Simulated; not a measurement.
# MnH2O2: one candidate structure, part 2 of 3

Where does MnH2O2 go from the start given, structure reported for this formula (P-3m1, No. 164)?

DFT PBE, scalar-relativistic, plane waves, PAW.

### Step 3. A loose first relaxation

Contents of input.yaml:

```yaml
crystal:
  lattice:
    - [3.2499988905, 0.0, 0.0]
    - [-1.6249994452, 2.8145816014, 0.0]
    - [0.0, 0.0, 4.48]
  atoms:
    - { symbol: Mn, position: [0.0, 0.0, 0.0], spin: 4.52 }
    - { symbol: H, position: [0.3333333333, 0.6666666667, 0.446] }
    - { symbol: H, position: [0.6666666667, 0.3333333333, 0.554] }
    - { symbol: O, position: [0.3333333333, 0.6666666667, 0.226] }
    - { symbol: O, position: [0.6666666667, 0.3333333333, 0.774] }
basis:
  ecutwfc: 420
kpoints:
  mp_grid: { grid: [6, 6, 4] }
hamiltonian:
  xc: pbe
scf:
  occupations: { method: gaussian, width: 0.1 }
  lower_state_search: "off"
output:
  forces: true
  stress: true
  eigenvalues: true
  populations: true
magnetization:
  spin_polarized: true
relax:
  adjacent_minimum: "off"
  f_tol: 0.04
  max_steps: 70
  cell: { stress_tol: 0.4 }
```

Run with:

```sh
> dft run input.yaml --threads 1 --pin off --max-ram 2560MiB --backend cpu --events-out ev --progress --plain --runs-dir out
```

Output:

```text
Warning: RAYON_NUM_THREADS=1 ignored (pool sized by the plan → 1); use --threads N
Engine: dft, x86_64-unknown-linux-gnu
[... 5 set-up lines as earlier in the session ...]
  parameter kappa = 0.804
  parameter beta = 0.06672455060314922
  exchange = pbe_x(kappa = kappa, mu = beta*pi^2/3)
  correlation = pbe_c(beta = beta)
Crystal: 5 atoms, lattice volume = 40.980 Å³
Basis set: ecut = 420 eV, 795 PW (Γ), exchange–correlation on 48×48×60 points (8 copies of the dense FFT grid, shifted against one another)
Bands: 22, of which v1, the nominal top of the filled ones, is band 15 counted from 1 (14 counted from 0)
[... 1 set-up line as earlier in the session ...]
Space group: P-3m1 (ITA 164), of the structure as read, at distance tolerance 3.4e-5 Å
Magnetic group: BNS 164.85 (UNI 1315), of the structure as read, at distance tolerance 3.4e-5 Å
k-points: 24 of 144
Non-local potential: Mn, projectors of the file, l = 0: 3, l = 1: 2, l = 2: 3, l = 3: 1
Non-local potential: H, projectors of the file, l = 0: 2, l = 1: 1
Non-local potential: O, projectors of the file, l = 0: 2, l = 1: 2, l = 2: 1
PAW form: soft (Blöchl's): semilocal exchange-correlation on the pseudo side does not see the compensation charge
PAW one-centre angular grid: Mn, 590 points (default); XC on 64 Gauss nodes
PAW one-centre angular grid: H, 110 points (default); XC on 64 Gauss nodes
PAW one-centre angular grid: O, 110 points (default); XC on 64 Gauss nodes
Initial density: superposition of atomic densities (chi_scale 0.1, normalization cell, long waves kept (reshape's long-wave potential 0.10 eV rms))
Starting moments: Σ|m| = 4.52 μB on 1 of 5 sites
Initial wavefunctions: pseudopotential atomic-orbital guess
Functional: x = pbe(κ = 0.804, μ = 0.2195149727645171), c = pbe(β = 0.06672455060314922)
SCF iter   1: F=—  HF=-5074.393142 eV  |F-HF|=—  |Δ(HF+E_count)|=         —  Δρ=3.61e-1 (↑1.33e-1 ↓3.61e-1)  dr2=1.03e2  dr2_m=6.20e0  M=1.858 μB ∫|m|=1.887 μB  β_m=0.30  ethr=3.10e-3  ⟨swp⟩=4.9  Hψ=4140  notcnv=0
preconditioner: auto → none  [metal: Δε(μ)=0.022 eV  Ē_g=14.032 eV  σ=0.100 eV  W_gap=0.12  n_scr=8 (ndim 8)  ℏωp=26.6 eV  f_vac=0.000  D(μ)=3.77/eV (n_scr^D=40)  sad-step TF]
SCF iter   2: F=—  HF=-5067.786621 eV  |F-HF|=—  |Δ(HF+E_count)|=    6.61e0  Δρ=7.52e-2 (↑7.52e-2 ↓7.47e-2)  dr2=7.08e0  dr2_m=3.44e-1  M=5.000 μB ∫|m|=5.000 μB  β_m=0.30  ethr=3.10e-3  ⟨swp⟩=4.0  Hψ=2973  notcnv=0  defer=92
SCF iter   3: F=—  HF=-5065.794030 eV  |F-HF|=—  |Δ(HF+E_count)|=    1.99e0  Δρ=3.93e-2 (↑3.19e-2 ↓3.93e-2)  dr2=8.01e-1  dr2_m=1.64e-1  M=5.000 μB ∫|m|=5.000 μB  β_m=0.30  ethr=3.10e-3  ⟨swp⟩=2.8  Hψ=2311  notcnv=0  defer=108
Mixer restart at iter 3: flushing history
spin-set hold released at iteration 3 (the charge has settled, or the pull on large starting moments outlasts its swing): the magnetisation degrees of freedom join the quasi-Newton model from the next iteration; the mixer history was flushed
SCF iter   4: F=—  HF=-5065.678048 eV  |F-HF|=—  |Δ(HF+E_count)|=   1.16e-1  Δρ=2.55e-2 (↑2.24e-2 ↓2.55e-2)  dr2=1.86e-1  dr2_m=1.08e-1  M=5.000 μB ∫|m|=5.000 μB  β_m=0.42  ethr=2.76e-3  ⟨swp⟩=2.3  Hψ=1932  notcnv=0  defer=107
SCF iter   5: F=—  HF=-5065.763895 eV  |F-HF|=—  |Δ(HF+E_count)|=   8.58e-2  Δρ=1.29e-2 (↑8.76e-3 ↓1.29e-2)  dr2=6.27e-2  dr2_m=1.83e-2  M=5.000 μB ∫|m|=5.000 μB  β_m=0.46  ethr=6.40e-4  ⟨swp⟩=2.9  Hψ=1686  notcnv=0  defer=107
SCF iter   6: F=—  HF=-5065.799180 eV  |F-HF|=—  |Δ(HF+E_count)|=   3.53e-2  Δρ=2.10e-3 (↑2.09e-3 ↓2.10e-3)  dr2=5.05e-4  dr2_m=1.35e-3  M=5.000 μB ∫|m|=5.000 μB  β_m=0.59  ethr=2.16e-4  ⟨swp⟩=2.4  Hψ=1898  notcnv=0  defer=107
SCF iter   7: F=—  HF=-5065.802266 eV  |F-HF|=—  |Δ(HF+E_count)|=   3.09e-3  Δρ=1.63e-3 (↑1.63e-3 ↓1.05e-3)  dr2=2.67e-3  dr2_m=5.54e-5  M=5.000 μB ∫|m|=5.000 μB  β_m=0.54  ethr=1.74e-6  ⟨swp⟩=2.6  Hψ=1849  notcnv=0  defer=107
SCF iter   8: F=—  HF=-5065.801603 eV  |F-HF|=—  |Δ(HF+E_count)|=   6.63e-4  Δρ=2.18e-4 (↑2.18e-4 ↓1.51e-4)  dr2=1.90e-5  dr2_m=4.57e-6  M=5.000 μB ∫|m|=5.000 μB  β_m=0.54  ethr=1.74e-6  ⟨swp⟩=2.0  Hψ=1709  notcnv=0  defer=107
SCF iter   9: F=—  HF=-5065.801558 eV  |F-HF|=—  |Δ(HF+E_count)|=   4.49e-5  Δρ=5.19e-5 (↑5.16e-5 ↓5.19e-5)  dr2=1.06e-6  dr2_m=4.53e-7  M=5.000 μB ∫|m|=5.000 μB  β_m=0.69  ethr=6.54e-8  ⟨swp⟩=2.0  Hψ=1597  notcnv=0  defer=107
iter 10 did not close the SCF: its close was put off until two iterations running show no level that it waits for move by more than its bar (scf_convergence_deferred on its scf_iter line)
SCF iter  10: F=-5065.801558 eV  HF=-5065.801558 eV  |F-HF|=1.44e-8  |Δ(HF+E_count)|=   1.37e-7  Δρ=1.43e-5 (↑1.43e-5 ↓9.57e-6)  dr2=5.13e-8  dr2_m=3.95e-8  M=5.000 μB ∫|m|=5.000 μB  β_m=0.85  ethr=3.45e-10  ⟨swp⟩=8.3  Hψ=5929  notcnv=0
iter 11 did not close the SCF: its close was put off until two iterations running show no level that it waits for move by more than its bar (scf_convergence_deferred on its scf_iter line)
SCF iter  11: F=-5065.801558 eV  HF=-5065.801558 eV  |F-HF|=8.16e-10  |Δ(HF+E_count)|=   1.63e-8  Δρ=2.36e-6 (↑1.53e-6 ↓2.36e-6)  dr2=1.26e-9  dr2_m=9.76e-10  M=5.000 μB ∫|m|=5.000 μB  β_m=0.92  ethr=1.77e-10  ⟨swp⟩=3.1  Hψ=3693  notcnv=0
SCF iter  12: F=-5065.801558 eV  HF=-5065.801558 eV  |F-HF|=9.64e-11  |Δ(HF+E_count)|=  7.19e-11  Δρ=5.30e-7 (↑2.99e-7 ↓5.30e-7)  dr2=1.45e-10  dr2_m=5.25e-11  M=5.000 μB ∫|m|=5.000 μB  ethr=4.36e-12  ⟨swp⟩=1.1  Hψ=2694  notcnv=0
SCF 1 converged in 12 iterations: F = -5065.801558 eV  dr2 = 1.45e-10
relax step   1: F+E_penalty+E_count = -5065.80155848 eV  Δ(F+E_penalty+E_count) = +0.000e0 eV  max|allowed force component| = 1.328e0 eV/Å  Δτ_max = 0.0000 Å  P = +10.941 GPa  Ω = 40.980 Å³  (12 SCF iters, dr2 threshold 1.00e-7 eV, accepted)
Crystal: 5 atoms, lattice volume = 44.764 Å³
Basis set: ecut = 420 eV, 915 PW (Γ), exchange–correlation on 48×48×60 points (8 copies of the dense FFT grid, shifted against one another)
Initial density: handed on by an earlier stage of this run
Starting moments: Σ|m| = 4.52 μB on 1 of 5 sites; this step starts from the density that it was given
Initial wavefunctions: those handed on with the density
iter 1 solved again at ethr=4.95e-4 eV; its pass at ethr=3.10e-3 eV (dr2=1.43e-1 eV) is discarded
SCF iter   1: F=—  HF=-5065.962124 eV  |F-HF|=—  |Δ(HF+E_count)|=         —  Δρ=1.01e-2 (↑1.01e-2 ↓7.99e-3)  dr2=1.42e-1  dr2_m=3.22e-3  M=5.000 μB ∫|m|=5.000 μB  β_m=0.30  ethr=4.95e-4  ⟨swp⟩=1.2  Hψ=5870  notcnv=0
preconditioner: auto → none  [insulator: Δε(μ)=0.511 eV  Ē_g=13.767 eV  σ=0.100 eV  W_gap=0.66  n_scr=8 (ndim 8)  ℏωp=25.4 eV  f_vac=0.085  D(μ)=0.16/eV (n_scr^D=0)  ε∞_Penn≈4.4]
SCF iter   2: F=—  HF=-5065.932364 eV  |F-HF|=—  |Δ(HF+E_count)|=   2.98e-2  Δρ=5.42e-3 (↑5.42e-3 ↓4.72e-3)  dr2=1.44e-2  dr2_m=1.47e-3  M=5.000 μB ∫|m|=5.000 μB  β_m=0.32  ethr=4.90e-4  ⟨swp⟩=2.9  Hψ=1890  notcnv=0
SCF iter   3: F=—  HF=-5065.934719 eV  |F-HF|=—  |Δ(HF+E_count)|=   2.35e-3  Δρ=3.48e-3 (↑3.48e-3 ↓3.19e-3)  dr2=5.54e-3  dr2_m=7.34e-4  M=5.000 μB ∫|m|=5.000 μB  β_m=0.56  ethr=4.98e-5  ⟨swp⟩=1.2  Hψ=1267  notcnv=0
SCF iter   4: F=—  HF=-5065.938051 eV  |F-HF|=—  |Δ(HF+E_count)|=   3.33e-3  Δρ=1.05e-3 (↑1.05e-3 ↓8.49e-4)  dr2=1.14e-3  dr2_m=3.65e-5  M=5.000 μB ∫|m|=5.000 μB  β_m=0.49  ethr=1.91e-5  ⟨swp⟩=2.3  Hψ=1700  notcnv=0
SCF iter   5: F=—  HF=-5065.937922 eV  |F-HF|=—  |Δ(HF+E_count)|=   1.29e-4  Δρ=2.37e-4 (↑2.37e-4 ↓1.47e-4)  dr2=2.02e-5  dr2_m=5.99e-6  M=5.000 μB ∫|m|=5.000 μB  β_m=0.61  ethr=3.94e-6  ⟨swp⟩=2.0  Hψ=1488  notcnv=0
SCF iter   6: F=—  HF=-5065.937906 eV  |F-HF|=—  |Δ(HF+E_count)|=   1.58e-5  Δρ=4.47e-5 (↑4.08e-5 ↓4.47e-5)  dr2=2.45e-6  dr2_m=1.62e-7  M=5.000 μB ∫|m|=5.000 μB  β_m=0.59  ethr=6.98e-8  ⟨swp⟩=2.0  Hψ=1589  notcnv=0
iter 7 did not close the SCF: its close was put off until two iterations running show no level that it waits for move by more than its bar (scf_convergence_deferred on its scf_iter line)
SCF iter   7: F=-5065.937906 eV  HF=-5065.937906 eV  |F-HF|=1.44e-8  |Δ(HF+E_count)|=   3.72e-8  Δρ=9.02e-6 (↑7.08e-6 ↓9.02e-6)  dr2=4.03e-8  dr2_m=8.75e-9  M=5.000 μB ∫|m|=5.000 μB  β_m=0.66  ethr=1.72e-9  ⟨swp⟩=7.5  Hψ=5123  notcnv=0
iter 8 did not close the SCF: its close was put off until two iterations running show no level that it waits for move by more than its bar (scf_convergence_deferred on its scf_iter line)
SCF iter   8: F=-5065.937906 eV  HF=-5065.937906 eV  |F-HF|=3.36e-9  |Δ(HF+E_count)|=   3.75e-8  Δρ=2.26e-6 (↑2.26e-6 ↓1.91e-6)  dr2=7.60e-10  dr2_m=1.04e-9  M=5.000 μB ∫|m|=5.000 μB  β_m=0.82  ethr=1.39e-10  ⟨swp⟩=2.0  Hψ=3360  notcnv=0
SCF iter   9: F=-5065.937906 eV  HF=-5065.937906 eV  |F-HF|=4.37e-11  |Δ(HF+E_count)|=   4.05e-9  Δρ=3.56e-7 (↑3.56e-7 ↓2.41e-7)  dr2=1.23e-11  dr2_m=3.19e-11  M=5.000 μB ∫|m|=5.000 μB  ethr=2.62e-12  ⟨swp⟩=1.1  Hψ=3057  notcnv=0
SCF 2 converged in 9 iterations: F = -5065.937906 eV  dr2 = 1.23e-11
relax step   2: F+E_penalty+E_count = -5065.93790640 eV  Δ(F+E_penalty+E_count) = -1.363e-1 eV  max|allowed force component| = 4.268e-1 eV/Å  Δτ_max = 0.0702 Å  P = +2.789 GPa  Ω = 44.764 Å³  energy of the carried Pulay correction = -1.744e-2 eV  (9 SCF iters, dr2 threshold 5.00e-7 eV, accepted)
Crystal: 5 atoms, lattice volume = 45.268 Å³
iter 1 solved again at ethr=4.01e-5 eV; its pass at ethr=3.10e-3 eV (dr2=1.16e-2 eV) is discarded
SCF iter   1: F=—  HF=-5065.951352 eV  |F-HF|=—  |Δ(HF+E_count)|=         —  Δρ=4.35e-3 (↑4.35e-3 ↓4.21e-3)  dr2=1.15e-2  dr2_m=3.00e-4  M=5.000 μB ∫|m|=5.000 μB  β_m=0.30  ethr=4.01e-5  ⟨swp⟩=1.6  Hψ=5402  notcnv=0
preconditioner: auto → none  [insulator: Δε(μ)=0.467 eV  Ē_g=13.595 eV  σ=0.100 eV  W_gap=1.00  n_scr=8 (ndim 8)  ℏωp=25.3 eV  f_vac=0.044  D(μ)=0.00/eV (n_scr^D=0)  ε∞_Penn≈4.5]
SCF iter   2: F=—  HF=-5065.949726 eV  |F-HF|=—  |Δ(HF+E_count)|=   1.63e-3  Δρ=2.87e-3 (↑2.87e-3 ↓2.60e-3)  dr2=2.24e-3  dr2_m=2.05e-4  M=5.000 μB ∫|m|=5.000 μB  β_m=0.38  ethr=3.96e-5  ⟨swp⟩=2.1  Hψ=1328  notcnv=0
SCF iter   3: F=—  HF=-5065.950167 eV  |F-HF|=—  |Δ(HF+E_count)|=   4.40e-4  Δρ=1.40e-3 (↑1.40e-3 ↓1.32e-3)  dr2=4.88e-4  dr2_m=5.30e-5  M=5.000 μB ∫|m|=5.000 μB  β_m=0.48  ethr=7.73e-6  ⟨swp⟩=1.1  Hψ=1059  notcnv=0
SCF iter   4: F=—  HF=-5065.950428 eV  |F-HF|=—  |Δ(HF+E_count)|=   2.61e-4  Δρ=3.32e-4 (↑3.32e-4 ↓2.61e-4)  dr2=4.47e-5  dr2_m=5.62e-6  M=5.000 μB ∫|m|=5.000 μB  β_m=0.48  ethr=1.68e-6  ⟨swp⟩=2.2  Hψ=1453  notcnv=0
SCF iter   5: F=—  HF=-5065.950440 eV  |F-HF|=—  |Δ(HF+E_count)|=   1.20e-5  Δρ=6.94e-5 (↑6.94e-5 ↓6.40e-5)  dr2=3.55e-6  dr2_m=6.33e-7  M=5.000 μB ∫|m|=5.000 μB  β_m=0.47  ethr=1.54e-7  ⟨swp⟩=2.0  Hψ=1524  notcnv=0
SCF iter   6: F=-5065.950440 eV  HF=-5065.950440 eV  |F-HF|=1.52e-7  |Δ(HF+E_count)|=   3.04e-7  Δρ=3.12e-5 (↑3.12e-5 ↓2.66e-5)  dr2=2.66e-7  dr2_m=1.59e-7  M=5.000 μB ∫|m|=5.000 μB  ethr=1.72e-9  ⟨swp⟩=6.2  Hψ=4687  notcnv=0
SCF 3 converged in 6 iterations: F = -5065.950440 eV  dr2 = 2.66e-7
relax step   3: F+E_penalty+E_count = -5065.95044044 eV  Δ(F+E_penalty+E_count) = -1.253e-2 eV  max|allowed force component| = 1.442e-1 eV/Å  Δτ_max = 0.0293 Å  P = +0.526 GPa  Ω = 45.268 Å³  energy of the carried Pulay correction = -1.965e-2 eV  (6 SCF iters, dr2 threshold 5.00e-7 eV, accepted)
[... 9 lines left out ...]
relax step   4: F+E_penalty+E_count = -5065.94982892 eV  Δ(F+E_penalty+E_count) = +6.115e-4 eV  max|allowed force component| = 1.750e-2 eV/Å  Δτ_max = 0.0098 Å  P = +0.009 GPa  Ω = 45.626 Å³  energy of the carried Pulay correction = -2.121e-2 eV  (5 SCF iters, dr2 threshold 5.00e-7 eV, accepted)
[... 11 lines left out ...]
relax step   5: F+E_penalty+E_count = -5065.98515886 eV  Δ(F+E_penalty+E_count) = -3.533e-2 eV  max|allowed force component| = 1.204e-2 eV/Å  Δτ_max = 0.0000 Å  P = +1.066 GPa  Ω = 45.626 Å³  stress off target by 1.20e0 GPa  SCF on the basis re-selected at this cell (its energy is not comparable with the rows above)  (6 SCF iters)
[... 11 lines left out ...]
relax step   6: F+E_penalty+E_count = -5065.98506913 eV  Δ(F+E_penalty+E_count) = +8.973e-5 eV  max|allowed force component| = 1.963e-2 eV/Å  Δτ_max = 0.0229 Å  P = +0.288 GPa  Ω = 46.455 Å³  energy of the carried Pulay correction = -3.583e-3 eV  (6 SCF iters, dr2 threshold 5.00e-7 eV, accepted)
[... 11 lines left out ...]
relax step   7: F+E_penalty+E_count = -5065.98312602 eV  Δ(F+E_penalty+E_count) = +1.943e-3 eV  max|allowed force component| = 1.031e-2 eV/Å  Δτ_max = 0.0191 Å  P = -0.052 GPa  Ω = 46.994 Å³  energy of the carried Pulay correction = -6.016e-3 eV  (6 SCF iters, dr2 threshold 5.00e-7 eV, accepted)
Basis set: ecut = 420 eV, 917 PW (Γ), exchange–correlation on 48×48×72 points (8 copies of the dense FFT grid, shifted against one another)
iter 1 solved again at ethr=7.85e-8 eV; its pass at ethr=3.10e-3 eV (dr2=2.28e-5 eV) is discarded
SCF iter   1: F=—  HF=-5065.989339 eV  |F-HF|=—  |Δ(HF+E_count)|=         —  Δρ=2.00e-4 (↑2.00e-4 ↓1.93e-4)  dr2=7.17e-6  dr2_m=1.79e-7  M=5.000 μB ∫|m|=5.000 μB  β_m=0.30  ethr=7.85e-8  ⟨swp⟩=3.0  Hψ=7057  notcnv=0
preconditioner: auto → none  [insulator: Δε(μ)=0.466 eV  Ē_g=13.437 eV  σ=0.100 eV  W_gap=1.00  n_scr=8 (ndim 8)  ℏωp=24.8 eV  f_vac=0.058  D(μ)=0.00/eV (n_scr^D=0)  ε∞_Penn≈4.4]
SCF iter   2: F=—  HF=-5065.989626 eV  |F-HF|=—  |Δ(HF+E_count)|=   2.87e-4  Δρ=1.35e-4 (↑1.35e-4 ↓1.29e-4)  dr2=2.86e-6  dr2_m=1.11e-7  M=5.000 μB ∫|m|=5.000 μB  β_m=0.46  ethr=2.47e-8  ⟨swp⟩=2.5  Hψ=1480  notcnv=0
SCF iter   3: F=—  HF=-5065.989859 eV  |F-HF|=—  |Δ(HF+E_count)|=   2.33e-4  Δρ=5.18e-5 (↑5.18e-5 ↓5.10e-5)  dr2=7.55e-7  dr2_m=9.42e-9  M=5.000 μB ∫|m|=5.000 μB  β_m=0.45  ethr=9.88e-9  ⟨swp⟩=2.4  Hψ=1463  notcnv=0
SCF iter   4: F=—  HF=-5065.989894 eV  |F-HF|=—  |Δ(HF+E_count)|=   3.51e-5  Δρ=7.47e-6 (↑7.47e-6 ↓5.62e-6)  dr2=1.72e-8  dr2_m=2.86e-9  M=5.000 μB ∫|m|=5.000 μB  β_m=0.46  ethr=2.60e-9  ⟨swp⟩=2.0  Hψ=1561  notcnv=0
SCF iter   5: F=-5065.989892 eV  HF=-5065.989892 eV  |F-HF|=4.13e-8  |Δ(HF+E_count)|=   2.44e-6  Δρ=2.71e-6 (↑2.71e-6 ↓2.60e-6)  dr2=3.02e-9  dr2_m=3.70e-10  M=5.000 μB ∫|m|=5.000 μB  ethr=1.10e-11  ⟨swp⟩=5.1  Hψ=4421  notcnv=0
SCF 8 converged in 5 iterations: F = -5065.989892 eV  dr2 = 3.02e-9
relax step   8: F+E_penalty+E_count = -5065.98989158 eV  Δ(F+E_penalty+E_count) = -6.766e-3 eV  max|allowed force component| = 1.239e-2 eV/Å  Δτ_max = 0.0000 Å  P = +0.009 GPa  Ω = 46.994 Å³  stress off target by 6.80e-2 GPa  SCF on the basis re-selected at this cell (its energy is not comparable with the rows above)  (5 SCF iters)
basis re-selected at this cell: Δ(F+E_penalty+E_count) = -6.766e-3 eV, ΔP = +0.061 GPa vs the last step (what re-selecting the basis moved, of the pressure what is left beyond the Pulay correction that the steps carried, after the strain that the cell walked since its last selection, with what the two solves' SCF thresholds leave and, on support functions, any second-order correction that the steps lacked; it is no measure of the basis error at this ecutwfc). The dense FFT grid was sized anew with the basis: this SCF ran on 24×24×36 points, the steps before it on 24×24×32, so part of this shift can come from that change (see relax.cell in the input reference). This SCF's stress stands 6.80e-2 GPa from its target on what of the cell is left free (relax.cell.stress_tol is 4.00e-1 GPa) and its largest allowed force component is 1.24e-2 eV/Å (relax.f_tol is 4.00e-2 eV/Å): within both
SCF converged after 5 iterations
Magnetization: 5.0000 μB (17.0000 up, 12.0000 down)
Absolute magnetization: 5.0000 μB (∫|ρ↑−ρ↓|, with the PAW one-centre terms)
Spin contamination: 0.0044 ħ² per cell (⟨S²⟩ above its minimum at these occupations)
Per-site moments (μB) at R_I (Å): [(4.218538426970405, 0.9133203094064606), (0.004160258995828597, 0.4014285074199666), (0.0041602589958285785, 0.40142850741996633), (0.043694450462254335, 0.4014285074199666), (0.04369445046225428, 0.40142850741996633)]
Free energy (F): -5065.989892 eV
Harris-Foulkes:  -5065.989892 eV  (|F-HF|=4.13e-8)
Internal energy: -5065.989889 eV  (E = F + TS)
E sigma→0 (E₀):  -5065.989890 eV
Entropy (-TS):   -0.000003 eV (-0.001 meV/atom)
Fermi energy:    7.130400 eV
--- Per-component energies (eV) ---
  E_band       = -398.857930
  E_kinetic    = 676.102880
  E_local      = -3561.420997  (includes V_loc(G=0)·N_el)
  E_nonlocal   = 355.399842
  E_hartree    = 1433.743694
  E_xc         = -274.877487
  E_vxc        = -351.090649  (∫ρ·V_xc dr)
  E_paw        = -1626.667103  (= ΣΔE_a)
  E_vpaw       = -385.340332  (= ΣTr[D̂ρ^β])
  E_aug_tail   = 0.002505  (compensation charges beyond the density's cutoff)
  E_ewald      = -2068.273223
  E_smearing   = -0.000003  (= −TS)
  E_closure    = -0.000000  (closes the sum)
  Σ components = -5065.989892   (vs F -5065.989892, Δ=0.00e0)
--- Forces (eV/Å), atoms counted from 1 ---
  atom   1  Mn     0.00000000    -0.00000000     0.00000000
  atom   2  H      0.00000000    -0.00000000    -0.00782119
  atom   3  H     -0.00000000     0.00000000     0.00782119
  atom   4  O     -0.00000000    -0.00000000     0.01238849
  atom   5  O      0.00000000     0.00000000    -0.01238849
  max |Σ_I F_I| component: 3.47e-18 eV/Å
--- Stress (GPa, compression-positive) ---
       -0.020184       0.000000      -0.000000
       -0.000000      -0.020184      -0.000000
       -0.000000      -0.000000       0.067962
  P = ⅓ Tr σ = 0.0092 GPa (0.092 kbar)
--- Band table (eV; the first three rows and the last of 48) ---
  k-point 0 ↑: bands = ["-74.2468", "-43.0541", "-42.9824", "-42.9824", "-14.0496", "-13.1025", "-2.6705", "0.4345", "1.6054", "1.6054", "3.5987", "3.5987", "4.6758", "4.6758", "4.7575", "6.7785", "6.7785", "7.3549", "11.5119", "15.0590", "19.2618", "19.2618"]
  k-point 1 ↑: bands = ["-74.2467", "-43.0542", "-42.9824", "-42.9824", "-13.9243", "-13.2567", "-2.3441", "-0.0928", "1.6387", "1.6387", "3.5279", "3.5279", "4.6694", "4.6694", "4.7397", "6.8348", "6.8348", "8.1180", "11.4327", "14.6979", "18.1059", "19.2242"]
  k-point 2 ↑: bands = ["-74.2467", "-43.0542", "-42.9824", "-42.9824", "-13.6164", "-13.5931", "-1.7912", "-0.8194", "1.6736", "1.6736", "3.4567", "3.4567", "4.6624", "4.6624", "4.7223", "6.8898", "6.8898", "9.2924", "10.6922", "15.0599", "16.6529", "19.2189"]
  k-point 23 ↓: bands = ["-69.2534", "-38.1704", "-38.1011", "-38.1011", "-13.1781", "-13.1781", "-1.0610", "-1.0610", "1.9960", "2.4315", "2.4315", "2.5811", "9.1335", "9.2961", "9.2961", "10.2806", "10.2806", "13.3283", "13.3283", "13.7903", "16.2442", "17.1841"]
--- Relaxed structure (6 steps of the walk, 6 accepted, 2 SCFs on fresh bases) ---
  F+E_penalty+E_count = -5065.98989158 eV   max|allowed force component| = 1.239e-2 eV/Å   (the final SCF, on the basis selected at the relaxed cell)
  cell:  # Å, volume = 46.9938 Å³
    - [3.3623401123216126, -2.9865405150160306e-11, 1.1320112711264488e-28]
    - [-1.681170056134942, 2.9118719534488724, -2.264016591363851e-28]
    - [1.5604493058820832e-28, -2.702669146726943e-28, 4.799842127774198]
  atoms:
    - { symbol: Mn, position: [-2.8052741265710624e-34, -8.895492150653127e-35, -3.097720492815727e-19] }
    - { symbol: H, position: [0.33333333333333326, 0.6666666666666665, 0.42459284950231263] }
    - { symbol: H, position: [0.6666666666666665, 0.33333333333333326, 0.5754071504976875] }
    - { symbol: O, position: [0.33333333333333326, 0.6666666666666665, 0.22184451068578673] }
    - { symbol: O, position: [0.6666666666666665, 0.33333333333333326, 0.7781554893142133] }
--- Löwdin populations: 5 sites ---
  site symbol       q [e]    m [muB]
     0     Mn     13.7185     4.6940
     1      H      0.6412     0.0096
     2      H      0.6412     0.0096
     3      O      6.9001     0.1307
     4      O      6.9001     0.1307
  spilling = 0.006859 (of n_electrons = 29.000000)
```

Wall time 12 s (1 thread of Intel Xeon 6975P-C (Granite Rapids), shared host); peak memory 0.37 GiB.

Step by step:

```
step  E - E(step 1) (eV/cell)  largest force component (eV/Å)  pressure (GPa)  volume (Å³)
   1                   0.0000                          1.3282           10.94        40.98
   2                  -0.1363                          0.4268            2.79        44.76
   3                  -0.1489                          0.1442            0.53        45.27
   4                  -0.1483                          0.0175            0.01        45.63
   5                  -0.1836                          0.0120            1.07        45.63
   6                  -0.1835                          0.0196            0.29        46.45
   7                  -0.1816                          0.0103           -0.05        46.99
   8                  -0.1883                          0.0124            0.01        46.99
```

Step 1 is the start. Steps 5, 8 each repeat the geometry before them on a plane-wave basis chosen anew, so the energy can jump there without any move. The walk judges its steps with a correction for the finite basis (Pulay term) that this column leaves out, so accepted steps can climb here and lower ones be refused.

|  | before | after | change |
| --- | --- | --- | --- |
| a (Å) | 3.250 | 3.362 | +3.5 % |
| b (Å) | 3.250 | 3.362 | +3.5 % |
| c (Å) | 4.480 | 4.800 | +7.1 % |
| volume (Å³/atom) | 8.20 | 9.40 | +14.7 % |
| shortest distance (Å) | 0.986 | 0.973 | -1.3 % |
| space group (0.01 Å) | P-3m1 | P-3m1 | same |

The end holds layers, chains or molecules that no bond joins, and this functional has no dispersion term, so the space between them comes out too large.

Forces and stress were held to the start's 12 operations: a distortion of lower symmetry was not tested.

Site by site:

```
atom  moment in the atom's sphere (μB)  Löwdin electrons
 Mn1                              4.22             13.72
  H2                              0.00              0.64
  H3                              0.00              0.64
  O4                              0.04              6.90
  O5                              0.04              6.90
```

The Löwdin counts miss 0.20 of the 29 electrons, which the atomic orbitals do not span, so they are no charges.

(Continued in part 3 of 3.)
